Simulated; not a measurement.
# C₅H₁₃GaO: a spread of methods and bases, part 2 of 2

Gaussian basis; the settings change from run to run.

## (7) revPBE0/6-31G

This run has unrestricted orbitals.

File in.yaml:

```yaml
crystal:
  periodic: [false, false, false]
  atoms:
    - {symbol: C, position_ang: [1.010071, -1.970482, -1.798171]}
    - {symbol: C, position_ang: [0.870434, -0.635261, -1.112475]}
    - {symbol: O, position_ang: [-0.342636, -0.609375, -0.414847]}
    - {symbol: C, position_ang: [-0.493696, 0.468946, 0.501294]}
    - {symbol: C, position_ang: [-0.529283, 1.810957, -0.212208]}
    - {symbol: C, position_ang: [-1.822848, 0.214437, 1.195371]}
    - {symbol: Ga, position_ang: [0.903500, 0.375293, 1.956058]}
    - {symbol: H, position_ang: [0.180773, -2.128970, -2.490258]}
    - {symbol: H, position_ang: [1.005470, -2.779753, -1.065985]}
    - {symbol: H, position_ang: [1.943865, -2.014116, -2.362851]}
    - {symbol: H, position_ang: [1.712113, -0.482861, -0.408490]}
    - {symbol: H, position_ang: [0.923432, 0.179412, -1.847824]}
    - {symbol: H, position_ang: [-1.322910, 1.813131, -0.969767]}
    - {symbol: H, position_ang: [0.412576, 2.053424, -0.709773]}
    - {symbol: H, position_ang: [-0.734866, 2.613736, 0.499708]}
    - {symbol: H, position_ang: [-2.030328, 0.978078, 1.950051]}
    - {symbol: H, position_ang: [-1.843403, -0.768645, 1.673079]}
    - {symbol: H, position_ang: [-2.637169, 0.239605, 0.461391]}
    - {symbol: H, position_ang: [1.572584, -1.003581, 2.319499]}
    - {symbol: H, position_ang: [1.222331, 1.646024, 2.836207]}
basis:
  gaussian: {orbitals: 6-31G}
magnetization: {spin_polarized: true, initial_magnetization: 0}
hamiltonian: {xc: {name: revPBE0}}
output: {forces: true}
```

Launch:

```
$ dft run in.yaml --threads 2 --pin off --events-out ev --progress --plain --max-ram 32768MiB --backend cpu
```

What it wrote:

```text
Functional definition: revPBE0
  name "revPBE0"
  cite "Zhang & Yang, Phys. Rev. Lett. 80, 890 (1998) doi:10.1103/PhysRevLett.80.890"
  cite "Adamo & Barone, J. Chem. Phys. 110, 6158 (1999) doi:10.1063/1.478522"
  cite "Perdew, Burke & Ernzerhof, Phys. Rev. Lett. 77, 3865 (1996) doi:10.1103/PhysRevLett.77.3865"
  parameter a = 0.25
  parameter kappa = 1.245
  parameter beta = 0.06672455060314922
  exchange = (1 - a)*pbe_x(kappa = kappa, mu = beta*pi^2/3) + a*exact_x
  correlation = pbe_c(beta = beta)
1376 factors; integrals over basis functions are off by at most 5.6e-4 eV
mean field evaluation 1: about -59794.9987 eV, gradient 4.1e1 eV
mean field evaluation 2: about -59790.9515 eV, gradient 5.0e1 eV
mean field evaluation 4: about -59802.7677 eV, gradient 2.0e0 eV
mean field evaluation 8: about -59803.0901 eV, gradient 2.2e-1 eV
mean field evaluation 16: about -59803.0903 eV, gradient 8.5e-5 eV
mean field -59803.09031964 eV, -2197.7230332562 hartree, gradient 8.4e-5 eV, S^2 0.000000; 0 other end points of the search recorded, 0 dependent functions left out
the calculation of the forces begins
reference -59803.09036527 eV, -2197.7230349330 hartree; 41, 41 occupied and 68, 68 virtual orbitals, 1376 factors
Total energy: -59803.09036527 eV, -2197.7230349330 hartree
Atom 0 at     1.010071    -1.970482    -1.798171 Å, force     0.049128    -0.223947    -0.143085 eV/Å
Atom 1 at     0.870434    -0.635261    -1.112475 Å, force     1.059251     0.052777    -0.647457 eV/Å
Atom 2 at    -0.342636    -0.609375    -0.414847 Å, force    -0.899713    -0.776260    -0.064942 eV/Å
Atom 3 at    -0.493696     0.468946     0.501294 Å, force     0.097775     0.718899     0.952036 eV/Å
Atom 4 at    -0.529283     1.810957    -0.212208 Å, force     0.016216     0.262539    -0.087668 eV/Å
Atom 5 at    -1.822848     0.214437     1.195371 Å, force    -0.222768    -0.075864     0.190342 eV/Å
Atom 6 at     0.903500     0.375293     1.956058 Å, force    -0.167411    -0.032488    -0.210140 eV/Å
Atom 7 at     0.180773    -2.128970    -2.490258 Å, force    -0.076474    -0.026237    -0.052204 eV/Å
Atom 8 at     1.005470    -2.779753    -1.065985 Å, force    -0.010842    -0.072342     0.056792 eV/Å
Atom 9 at     1.943865    -2.014116    -2.362851 Å, force     0.093242    -0.027908    -0.066207 eV/Å
Atom 10 at     1.712113    -0.482861    -0.408490 Å, force     0.071012     0.032855     0.080991 eV/Å
Atom 11 at     0.923432     0.179412    -1.847824 Å, force     0.039398     0.040685    -0.064734 eV/Å
Atom 12 at    -1.322910     1.813131    -0.969767 Å, force    -0.060597    -0.000263    -0.073113 eV/Å
Atom 13 at     0.412576     2.053424    -0.709773 Å, force     0.088816     0.054125    -0.059282 eV/Å
Atom 14 at    -0.734866     2.613736     0.499708 Å, force    -0.020190     0.094530     0.051193 eV/Å
Atom 15 at    -2.030328     0.978078     1.950051 Å, force    -0.037344     0.079748     0.084507 eV/Å
Atom 16 at    -1.843403    -0.768645     1.673079 Å, force    -0.017615    -0.098658     0.029262 eV/Å
Atom 17 at    -2.637169     0.239605     0.461391 Å, force    -0.047541    -0.016415    -0.054165 eV/Å
Atom 18 at     1.572584    -1.003581     2.319499 Å, force     0.038027    -0.045232     0.030698 eV/Å
Atom 19 at     1.222331     1.646024     2.836207 Å, force     0.007631     0.059456     0.047174 eV/Å
Dipole moment:     0.066051     0.179969    -0.130914 e Å
```

Run time: 8.5 s. Hardware: 2 threads of AMD EPYC 7R13, shared host.

Largest force 1.243 eV/Å, dipole 1.12 D, ⟨S²⟩ 0.000.

## (8) LC-wPBE/6-31G*

Set apart from the defaults: atoms shaken by 0.08 Å.

File in.yaml:

```yaml
crystal:
  periodic: [false, false, false]
  atoms:
    - {symbol: C, position_ang: [0.981965, -2.065782, -1.790806]}
    - {symbol: C, position_ang: [0.992150, -0.691498, -1.181073]}
    - {symbol: O, position_ang: [-0.286511, -0.659196, -0.309115]}
    - {symbol: C, position_ang: [-0.459066, 0.455316, 0.546534]}
    - {symbol: C, position_ang: [-0.565371, 1.710287, -0.109638]}
    - {symbol: C, position_ang: [-1.889443, 0.289878, 1.125322]}
    - {symbol: Ga, position_ang: [0.863745, 0.255955, 1.908241]}
    - {symbol: H, position_ang: [0.290379, -2.044933, -2.562975]}
    - {symbol: H, position_ang: [1.015011, -2.696448, -1.029313]}
    - {symbol: H, position_ang: [1.941611, -1.978050, -2.531966]}
    - {symbol: H, position_ang: [1.551162, -0.425839, -0.472389]}
    - {symbol: H, position_ang: [1.056051, -0.020938, -1.769948]}
    - {symbol: H, position_ang: [-1.169982, 1.664942, -0.893308]}
    - {symbol: H, position_ang: [0.369212, 1.986828, -0.745798]}
    - {symbol: H, position_ang: [-0.676902, 2.658698, 0.385522]}
    - {symbol: H, position_ang: [-1.999875, 1.099661, 1.945743]}
    - {symbol: H, position_ang: [-1.953203, -0.800614, 1.681545]}
    - {symbol: H, position_ang: [-2.764726, 0.251282, 0.474416]}
    - {symbol: H, position_ang: [1.479999, -0.967566, 2.350934]}
    - {symbol: H, position_ang: [1.219852, 1.567400, 2.830166]}
basis:
  gaussian: {orbitals: "6-31G*"}
hamiltonian: {xc: {name: LC-wPBE}}
output: {forces: true}
```

Launched as before.

What it wrote:

```text
Functional definition: LC-wPBE
  name "LC-wPBE"
  cite "Vydrov & Scuseria, J. Chem. Phys. 125, 234109 (2006) doi:10.1063/1.2409292"
  cite "Heyd & Scuseria, J. Chem. Phys. 120, 7274 (2004) doi:10.1063/1.1668634"
  cite "Ernzerhof & Perdew, J. Chem. Phys. 109, 3313 (1998) doi:10.1063/1.476928"
  cite "Perdew, Burke & Ernzerhof, Phys. Rev. Lett. 77, 3865 (1996) doi:10.1103/PhysRevLett.77.3865"
  parent pbe
  parameter omega = 0.4/bohr
  exchange = pbe_x_sr(omega) + exact_x_lr(omega)
  correlation = pbe_c
1942 factors; their error is unknown
610 factors; integrals over basis functions are off by at most 1.5e-5 eV
mean field evaluation 1: about -59793.5710 eV, gradient 4.8e1 eV
mean field evaluation 2: about -59795.2950 eV, gradient 4.3e1 eV
mean field evaluation 4: about -59798.2818 eV, gradient 2.3e0 eV
mean field evaluation 8: about -59798.3045 eV, gradient 1.8e-1 eV
mean field evaluation 16: about -59798.1907 eV, gradient 5.1e-4 eV
mean field -59798.19065113 eV, -2197.5429737595 hartree, gradient 3.8e-5 eV, S^2 0.000000; 0 other end points of the search recorded, 0 dependent functions left out
the calculation of the forces begins
reference -59798.19065114 eV, -2197.5429737598 hartree; 41, 41 occupied and 110, 110 virtual orbitals, 1942 factors
Total energy: -59798.19065114 eV, -2197.5429737598 hartree
Atom 0 at     0.981965    -2.065782    -1.790806 Å, force     4.920015     5.539381    -4.110641 eV/Å
Atom 1 at     0.992150    -0.691498    -1.181073 Å, force    -8.334695    -9.870077     4.888208 eV/Å
Atom 2 at    -0.286511    -0.659196    -0.309115 Å, force     0.670011    -0.229593    -2.865643 eV/Å
Atom 3 at    -0.459066     0.455316     0.546534 Å, force    -1.893034    -2.288923     1.075688 eV/Å
Atom 4 at    -0.565371     1.710287    -0.109638 Å, force     5.765627     3.794179    -1.869304 eV/Å
Atom 5 at    -1.889443     0.289878     1.125322 Å, force     0.695414    -2.554904     4.210039 eV/Å
Atom 6 at     0.863745     0.255955     1.908241 Å, force    -0.284804     2.803549     1.385303 eV/Å
Atom 7 at     0.290379    -2.044933    -2.562975 Å, force    -2.445472    -0.790077    -0.763884 eV/Å
Atom 8 at     1.015011    -2.696448    -1.029313 Å, force    -0.063143    -3.932196     2.729866 eV/Å
Atom 9 at     1.941611    -1.978050    -2.531966 Å, force    -1.520587    -1.104574     2.250382 eV/Å
Atom 10 at     1.551162    -0.425839    -0.472389 Å, force     6.476888     0.989703     5.791351 eV/Å
Atom 11 at     1.056051    -0.020938    -1.769948 Å, force    -0.102487     9.236837    -8.624250 eV/Å
Atom 12 at    -1.169982     1.664942    -0.893308 Å, force    -3.877362    -0.280169    -3.332444 eV/Å
Atom 13 at     0.369212     1.986828    -0.745798 Å, force    -0.600633    -0.606938     1.189281 eV/Å
Atom 14 at    -0.676902     2.658698     0.385522 Å, force    -0.570915    -0.012996     1.111724 eV/Å
Atom 15 at    -1.999875     1.099661     1.945743 Å, force    -0.259319    -1.326236    -1.303147 eV/Å
Atom 16 at    -1.953203    -0.800614     1.681545 Å, force     0.120658     2.695299    -1.086482 eV/Å
Atom 17 at    -2.764726     0.251282     0.474416 Å, force     0.438201     0.524040    -0.615369 eV/Å
Atom 18 at     1.479999    -0.967566     2.350934 Å, force     0.973856    -2.037346     0.420453 eV/Å
Atom 19 at     1.219852     1.567400     2.830166 Å, force    -0.108217    -0.548960    -0.481131 eV/Å
Dipole moment:     0.116111     0.064548    -0.372313 e Å
```

Run time: 6 s. Hardware: 2 threads of AMD EPYC 7R13, shared host.

Largest force 13.812 eV/Å, dipole 1.90 D.

## (9) HSE06/def2-mTZVP

File in.yaml:

```yaml
crystal:
  periodic: [false, false, false]
  atoms:
    - {symbol: C, position_ang: [1.010071, -1.970482, -1.798171]}
    - {symbol: C, position_ang: [0.870434, -0.635261, -1.112475]}
    - {symbol: O, position_ang: [-0.342636, -0.609375, -0.414847]}
    - {symbol: C, position_ang: [-0.493696, 0.468946, 0.501294]}
    - {symbol: C, position_ang: [-0.529283, 1.810957, -0.212208]}
    - {symbol: C, position_ang: [-1.822848, 0.214437, 1.195371]}
    - {symbol: Ga, position_ang: [0.903500, 0.375293, 1.956058]}
    - {symbol: H, position_ang: [0.180773, -2.128970, -2.490258]}
    - {symbol: H, position_ang: [1.005470, -2.779753, -1.065985]}
    - {symbol: H, position_ang: [1.943865, -2.014116, -2.362851]}
    - {symbol: H, position_ang: [1.712113, -0.482861, -0.408490]}
    - {symbol: H, position_ang: [0.923432, 0.179412, -1.847824]}
    - {symbol: H, position_ang: [-1.322910, 1.813131, -0.969767]}
    - {symbol: H, position_ang: [0.412576, 2.053424, -0.709773]}
    - {symbol: H, position_ang: [-0.734866, 2.613736, 0.499708]}
    - {symbol: H, position_ang: [-2.030328, 0.978078, 1.950051]}
    - {symbol: H, position_ang: [-1.843403, -0.768645, 1.673079]}
    - {symbol: H, position_ang: [-2.637169, 0.239605, 0.461391]}
    - {symbol: H, position_ang: [1.572584, -1.003581, 2.319499]}
    - {symbol: H, position_ang: [1.222331, 1.646024, 2.836207]}
basis:
  gaussian: {orbitals: def2-mTZVP}
hamiltonian: {xc: {name: HSE06}}
```

Launched as before.

What it wrote:

```text
Functional definition: HSE06
  name "HSE06"
  cite "Heyd, Scuseria & Ernzerhof, J. Chem. Phys. 118, 8207 (2003) doi:10.1063/1.1564060"
  cite "Krukau, Vydrov, Izmaylov & Scuseria, J. Chem. Phys. 125, 224106 (2006) doi:10.1063/1.2404663"
  cite "Heyd & Scuseria, J. Chem. Phys. 120, 7274 (2004) doi:10.1063/1.1668634"
  cite "Ernzerhof & Perdew, J. Chem. Phys. 109, 3313 (1998) doi:10.1063/1.476928"
  cite "Perdew, Burke & Ernzerhof, Phys. Rev. Lett. 77, 3865 (1996) doi:10.1103/PhysRevLett.77.3865"
  parent pbe
  parameter a = 0.25
  parameter omega = 0.11/bohr
  # The whole range is PBE's own exchange, as in plane waves. The composition of these papers is wPBEh.
  exchange = pbe_x - a*pbe_x_sr(omega) + a*exact_x_sr(omega)
  correlation = pbe_c
2058 factors; their error is unknown
185 factors; integrals over basis functions are off by at most 3.0e-7 eV
mean field evaluation 1: about -59791.4091 eV, gradient 8.4e1 eV
mean field evaluation 2: about -59730.7570 eV, gradient 1.6e2 eV
mean field evaluation 4: about -59806.6573 eV, gradient 1.1e1 eV
mean field evaluation 8: about -59807.0816 eV, gradient 4.2e-1 eV
mean field evaluation 16: about -59807.2112 eV, gradient 1.7e-3 eV
mean field -59807.21116625 eV, -2197.8744715758 hartree, gradient 3.0e-5 eV, S^2 0.000000; 0 other end points of the search recorded, 0 dependent functions left out
reference -59807.21122616 eV, -2197.8744737776 hartree; 41, 41 occupied and 153, 153 virtual orbitals, 2058 factors
Total energy: -59807.21122616 eV, -2197.8744737776 hartree
```

Wall time 7.5 s (2 threads of AMD EPYC 7R13, shared host).

## (10) PBE/cc-pVDZ

This run has charge -1, multiplicity 2, D4 dispersion, high accuracy, the search for lower states set to light.

Edit in.yaml of step 9 so:

```diff
@@ -24,3 +24,7 @@
 basis:
-  gaussian: {orbitals: def2-mTZVP}
-hamiltonian: {xc: {name: HSE06}}
+  gaussian: {orbitals: cc-pVDZ}
+total_charge: -1
+magnetization: {spin_polarized: true, initial_magnetization: 1}
+hamiltonian: {xc: {name: PBE}, dispersion: d4}
+accuracy: high
+scf: {lower_state_search: light}
```

The command is unchanged.

What it wrote:

```text
Functional definition: PBE
  name "PBE"
  cite "Perdew, Burke & Ernzerhof, Phys. Rev. Lett. 77, 3865 (1996) doi:10.1103/PhysRevLett.77.3865"
  parent pbe
  parameter kappa = 0.804
  parameter beta = 0.06672455060314922
  exchange = pbe_x(kappa = kappa, mu = beta*pi^2/3)
  correlation = pbe_c(beta = beta)
4395 factors; integrals over basis functions are off by at most 9.4e-9 eV
mean field evaluation 1: about -59792.2961 eV, gradient 4.4e1 eV
mean field evaluation 2: about -59782.9009 eV, gradient 6.0e1 eV
mean field evaluation 4: about -59802.4180 eV, gradient 4.1e0 eV
mean field evaluation 8: about -59802.4845 eV, gradient 8.1e-2 eV
mean field evaluation 16: about -59802.4846 eV, gradient 8.0e-5 eV
mean field -59802.48456483 eV, -2197.7007721775 hartree, gradient 9.4e-8 eV, S^2 0.752891; 0 other end points of the search recorded, 0 dependent functions left out
reference -59802.48457006 eV, -2197.7007723698 hartree; 42, 41 occupied and 134, 135 virtual orbitals, 4395 factors
Total energy: -59803.02842482 eV, -2197.7207586635 hartree
```

It took 25 s on 2 threads of AMD EPYC 7R13, shared host; peak memory 1.2 GiB.

⟨S²⟩ 0.753.

## (11) The runs in one table

| level | charge | multiplicity | geometry | functions | energy (eV) | time |
| --- | --- | --- | --- | --- | --- | --- |
| RPA/def2-SVPD | 0 | 1 | shaken | 265 | -59745.769 | 20 s |
| wB97/def2-TZVPP | 0 | 1 | shaken | 416 | -59821.599 | 14 s |
| PBE-QIDH/cc-pVDZ | 0 | 1 | relaxed | 176 | -59791.623 | 22 s |
| wB97M-V/STO-3G | -1 | 2 | relaxed | 61 | -59111.677 | 90 s |
| RPBE/cc-pVDZ | 1 | 2 | shaken | 176 | -59811.441 | 28 s |
| revPBE0/6-31G | 0 | 1 | relaxed | 109 | -59803.090 | 8.5 s |
| LC-wPBE/6-31G* | 0 | 1 | shaken | 151 | -59798.191 | 6 s |
| HSE06/def2-mTZVP | 0 | 1 | relaxed | 194 | -59807.211 | 7.5 s |
| PBE/cc-pVDZ | -1 | 2 | relaxed | 176 | -59803.028 | 25 s |

## (12) Outcome

What follows sums up all 2 parts.

```
                                         quantity                 value
                                             runs                     9
                                         quickest   LC-wPBE/6-31G*, 6 s
                                          slowest  wB97M-V/STO-3G, 90 s
spread of total energies, same state and geometry               15.6 eV
                  dipole, same state and geometry        0.93 to 1.12 D
```

In words: Run time spans a factor of 15, from LC-wPBE/6-31G* to wB97M-V/STO-3G. The jobs differ in tasks and options as well as level. At the PBE0-D4/def2-TZVP geometry and in the same state, runs without warnings or point charges leave forces up to 1.24 eV/Å (revPBE0/6-31G), against 13.8 eV/Å where the atoms were moved.
